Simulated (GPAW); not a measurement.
InSe2:

```
CELL_PARAMETERS angstrom
3.89489 0.00000 0.00000
0.00000 3.89489 0.00000
0.00000 0.00000 9.62623
ATOMIC_POSITIONS crystal
In 0.50000 0.00000 0.29353
In 0.00000 0.50000 0.70647
Se 0.50000 0.50000 0.00000
Se 0.00000 0.00000 0.00000
Se 0.50000 0.00000 0.63379
Se 0.00000 0.50000 0.36621
```

The cell comes from a database or a generator and needn't be the stable form of this composition.

```yaml
Program: GPAW 26.7.0
Task: relaxation of cell and atoms
Functional: PBEsol
Potentials_or_basis: PAW data sets generated in the run's folder for this functional
Cutoff: 600 eV
Basis: pw
k_mesh: 5 × 5 × 2
Occupations: fermi-dirac, width 0.05 eV
Spin: no spin polarisation
```

At the start: pressure -3.8 GPa; volume 24.34 Å³/atom.

Problem. Where does the relaxation end?

Solution. Over 19 steps the energy falls by 21.2 meV/atom and the volume is 22.64 Å³/atom (-7.0 %); space group P4/nmm (No. 129, to 0.05 Å).

The path:
| step | energy change (eV) | largest force (eV/Å) | pressure (GPa) | volume (Å³) |
| --- | --- | --- | --- | --- |
| 1 | 0.0000 | 0.0823 | -3.75 | 146.03 |
| 2 | -0.0142 | 0.0840 | -3.53 | 145.44 |
| 3 | -0.1063 | 0.0994 | 0.25 | 137.11 |
| 4 | -0.1084 | 0.0881 | -0.15 | 137.80 |
| 5 | -0.1102 | 0.0735 | -0.31 | 137.99 |
| 6 | -0.1159 | 0.0096 | -0.55 | 137.93 |
| 7 | -0.1191 | 0.0475 | -0.43 | 137.26 |
| 8 | -0.1204 | 0.0711 | -0.17 | 136.53 |
| 9 | -0.1208 | 0.0694 | -0.02 | 136.21 |
| 10 | -0.1215 | 0.0560 | 0.15 | 135.84 |
| 11 | -0.1226 | 0.0342 | 0.30 | 135.46 |
| 12 | -0.1241 | 0.0293 | 0.34 | 135.21 |
| 13 | -0.1250 | 0.0388 | 0.21 | 135.30 |
| 14 | -0.1254 | 0.0419 | 0.07 | 135.50 |
| 15 | -0.1255 | 0.0430 | -0.01 | 135.64 |
| 16 | -0.1258 | 0.0439 | -0.10 | 135.80 |
| 17 | -0.1263 | 0.0385 | -0.19 | 135.95 |
| 18 | -0.1268 | 0.0227 | -0.19 | 135.98 |
| 19 | -0.1271 | 0.0086 | -0.09 | 135.83 |

Final structure:
```
CELL_PARAMETERS angstrom
3.83773 0.00000 0.00000
0.00000 3.83773 0.00000
0.00000 0.00000 9.22259
ATOMIC_POSITIONS crystal
In 0.50000 0.00000 0.29781
In 0.00000 0.50000 0.70219
Se 0.50000 0.50000 0.00000
Se 0.00000 0.00000 0.00000
Se 0.50000 0.00000 0.62964
Se 0.00000 0.50000 0.37036
```

Caveat: the real-space grid changes only in steps as the cell moves.

Cost: the PBEsol cell relaxation behind this (6 atoms in its input) took 4.9 min of wall time on one thread of AMD EPYC 9R45 (Zen 5). The host was shared with other jobs, which can slow a run.
